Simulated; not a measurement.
**Tm (Im-3m): single point from a Python script**

What energy and properties does Tm (Im-3m) have at the given structure? Wanted for Tm (Im-3m): a single point.

Program: an electronic-structure code, driven from Python. Level of theory: DFT PBE, plane waves, PAW. These are calculated values, not measurements.

**1. The structure**

The structure is cubic, space group Im-3m (No. 229). The conventional cell has a = 3.941 Å, b = 3.941 Å, c = 3.941 Å, α = 90.00°, β = 90.00°, γ = 90.00°. Tm (site symmetry m-3m) has 8 Tm at 3.41 Å as nearest neighbours.

The script holds or builds the structure itself.

**2. Script**

Contents of run_scf.py:

```python
'''SCF run for Tm.'''

from pathlib import Path

import dft
import numpy as np

structure = (
    dft.Lattice.of((-1.97055, 1.97055, 1.97055), (1.97055, -1.97055, 1.97055), (1.97055, 1.97055, -1.97055))
    .atom('Tm', (0.0, 0.0, 0.0))
    .moments(Tm=2)
)

# the calculation
job = (
    structure.calculation()
    .functional('PBE')
    .pseudopotentials('paw')
    .basis(17 * dft.Ha)
    .kpoints(mesh=(9, 9, 9))
    .occupations('Fermi-Dirac', width=0.1)
    .spin(dft.SpinTreatment.COLLINEAR)
    .scf(tolerance=1e-07)
    .density()
    .potential()
    .electron_localization_function()
    .output_files(volumetric_format='npy')
)
done = job.run()
report = done.report

n_atoms = len(report['lattice']['sites'])
print('F =', round(report['free_energy_ev'], 4), 'eV for', n_atoms, 'atoms')
print('E(sigma -> 0) =', round(report['energy_sigma0_ev'], 4), 'eV, TS =', round(report['entropy_ts_ev'], 5), 'eV')
print('closed by', report['closed_by'], 'after', report['n_iterations'], 'iterations')

folder = Path(done.write_results('fields'))
for name in sorted(p.name for p in folder.glob('*.npy')):
    field = np.load(folder / name)
    print(f'{name:16s} {str(field.shape):16s} min {field.min():10.4f}  mean {field.mean():10.4f}  max {field.max():10.4f}')

print('site moments (muB):', [round(m, 2) for m in report['site_moments_mub']])
print('electrons up, down:', [round(n, 3) for n in report['spin_occupation_sums']])
```

**3. The run**

On the command line:

```
$ python run_scf.py
```

What it wrote:

```text
DeckWarning: where this run starts from atoms, the 4f shell of Tm (site 0, from 0) starts with a moment of 1.50 μB, by Hund's first rule and in the place of the 2.00 μB that the deck gives it, the electrons of either spin spread evenly over its orbitals. The first iterations hold it so, then one of them chooses the [...]
RunWarning: the run went on to a lower state, not held to the crystal's whole symmetry: an SCF from the atoms in a lower order of the open shells, with 24 of the crystal's symmetry operations given up (45 k-points in place of 35), reached one 0.0075 eV below the state on which the run stood (F = -12911.646111 eV). The [...]
F = -12911.6536 eV for 1 atoms
E(sigma -> 0) = -12911.5468 eV, TS = 0.21344 eV
closed by deck_thresholds after 16 iterations
elf.npy          (24, 24, 24)     min     0.0760  mean     0.2964  max     0.7840
elf_dn.npy       (24, 24, 24)     min     0.0774  mean     0.3054  max     0.7891
elf_up.npy       (24, 24, 24)     min     0.0746  mean     0.2866  max     0.7788
rho.npy          (24, 24, 24)     min     0.0919  mean     0.7515  max    63.4919
rho_spin.npy     (24, 24, 24)     min    -0.0072  mean     0.0382  max     6.3843
v_es.npy         (24, 24, 24)     min   -79.3416  mean     5.4598  max    14.5234
v_tot_dn.npy     (24, 24, 24)     min  -105.5165  mean    -4.2792  max     6.7522
v_tot_up.npy     (24, 24, 24)     min  -105.5171  mean    -4.1885  max     6.9600
site moments (muB): [1.23]
electrons up, down: [12.085, 10.915]
```

(Warnings from the package without file and line, shortened.)

Wall time 14 s (1 thread, shared host).

Lines on the test bed's own set-up are left out of the output.

**4. What the engine kept of the run**

From the engine's report, whether the script printed it or not:

```
             item         value
SCF cycles in all            32
  k-points solved            45
      plane waves           675
            bands            17
valence electrons            23
 free energy (eV)  -12911.65357
 Fermi level (eV)        12.391
```

**5. Again, from the shell**

Run from a file, the same calculation prints its log.

Contents of input.yaml:

```yaml
crystal:
  lattice:
    - [-1.97055, 1.97055, 1.97055]
    - [1.97055, -1.97055, 1.97055]
    - [1.97055, 1.97055, -1.97055]
  atoms:
    - { symbol: Tm, position: [0.0, 0.0, 0.0] }
basis:
  ecutwfc: 462.5935661818
kpoints:
  mp_grid: { grid: [9, 9, 9] }
hamiltonian:
  xc: pbe
  pseudopotentials: { kind: paw }
magnetization:
  spin_polarized: true
  per_species: { Tm: 2.0 }
scf:
  convergence: { dr2_threshold: 1.0e-07 }
  occupations: { method: fermi_dirac, width: 0.1 }
output:
  write_density: true
  write_potential: true
  volumetric_format: npy
  elf: true
```

On the command line:

```
$ dft run input.yaml --threads 1 --pin off --max-ram 3072MiB --backend cpu --events-out ev --progress --plain --runs-dir out
```

What it wrote, cut to the lines that bear on the results:

```text
Warning: where this run starts from atoms, the 4f shell of Tm (site 0, from 0) starts with a moment of 1.50 μB, by Hund's first rule and in the place of the 2.00 μB that the deck gives it, the electrons of either spin spread evenly over its orbitals. The first iterations hold it so, then [...]
Warning: RAYON_NUM_THREADS=1 ignored (pool sized by the plan → 1); use --threads N
[...]
Pseudopotentials: kind: paw
Pseudopotential: Tm, paw, valence charge 23, recommended cutoff 420 eV (normal), Tm.paw
Functional definition: PBE
[...]
Crystal: 1 atoms, lattice volume = 30.607 Å³
Basis set: ecut = 462.5935661818 eV, 675 PW (Γ)
Bands: 17, of which v1, the nominal top of the filled ones, is band 12 counted from 1 (11 counted from 0)
Symmetry: 48 space group operations
Space group: Im-3m (ITA 229), of the structure as read, at distance tolerance 3.1e-5 Å
Magnetic group: BNS 229.140 (UNI 1642), of the structure as read, at distance tolerance 3.1e-5 Å
k-points: 35 of 729
[...]
spin=Collinear: Kerker preconditioning applied to the charge; magnetization (m = ρ↑ − ρ↓) channel mixes plain (no charge-response kernel on spin).
[...]
iteration 5: the lowest order of the open f orbitals that was found in this iteration's bands is taken; no other order was found there
[...]
SCF iter  16: F=-12911.653569 eV  HF=-12911.653569 eV  |F-HF|=1.98e-8  |Δ(HF+E_count)|=   3.71e-9  Δρ=1.02e-5 (↑7.77e-7 ↓1.02e-5)  dr2=2.15e-8  dr2_m=6.56e-9  M=1.171 μB ∫|m|=1.358 μB  ethr=1.10e-10  ⟨swp⟩=1.5  Hψ=4022  notcnv=0
[...]
SCF converged after 16 iterations
Magnetization: 1.1705 μB (12.0853 up, 10.9147 down)
Absolute magnetization: 1.3546 μB (∫|ρ↑−ρ↓|, with the PAW one-centre terms)
Spin contamination: 0.0692 ħ² per cell (⟨S²⟩ above its minimum at these occupations)
Per-site moments (μB) at R_I (Å): [(1.2333663451485126, 1.407900746527626)]
Free energy (F): -12911.653569 eV
[...]
E sigma→0 (E₀):  -12911.546849 eV
Entropy (-TS):   -0.213441 eV (-213.441 meV/atom)
Fermi energy:    12.390827 eV
[...]
--- Band table (eV; the first three rows and the last of 90) ---
  k-point 0 ↑: bands = ["-38.0321", "-10.9900", "-10.9900", "-10.9900", "7.0380", "10.8033", "10.8033", "10.8033", "11.2882", "11.2882", "11.2882", "11.3604", "15.2451", "15.2451", "15.2451", "17.4577", "17.4577"]
[...]
```

Caution: an open 4f shell can settle in several states, and this one may not be the lowest.

It took 14 s on 1 thread of an x86-64 CPU, shared host; peak memory 0.35 GiB.

Script and command line differ by 0.000 meV in the energy.

**6. Results**

```
              quantity                    value
           free energy           -12911.6536 eV
       gap on the mesh                     none
moment, net / absolute  1.17 / 1.35 μB per cell
```

What this shows: The mesh shows no gap. Notes:
- Open f shells: without a Hubbard U, without spin-orbit coupling; the state reached hangs on the start and needn't be the lowest.
- For a metal this k-point mesh is coarse: on a finer one energies can move by several to tens of meV an atom and pressures by half a GPa or more, differences at one mesh by less.
- The fields are valence quantities on the plane-wave grid; their values near the nuclei depend on the potentials.
- This isn't the structure that Tm takes at ambient conditions. 
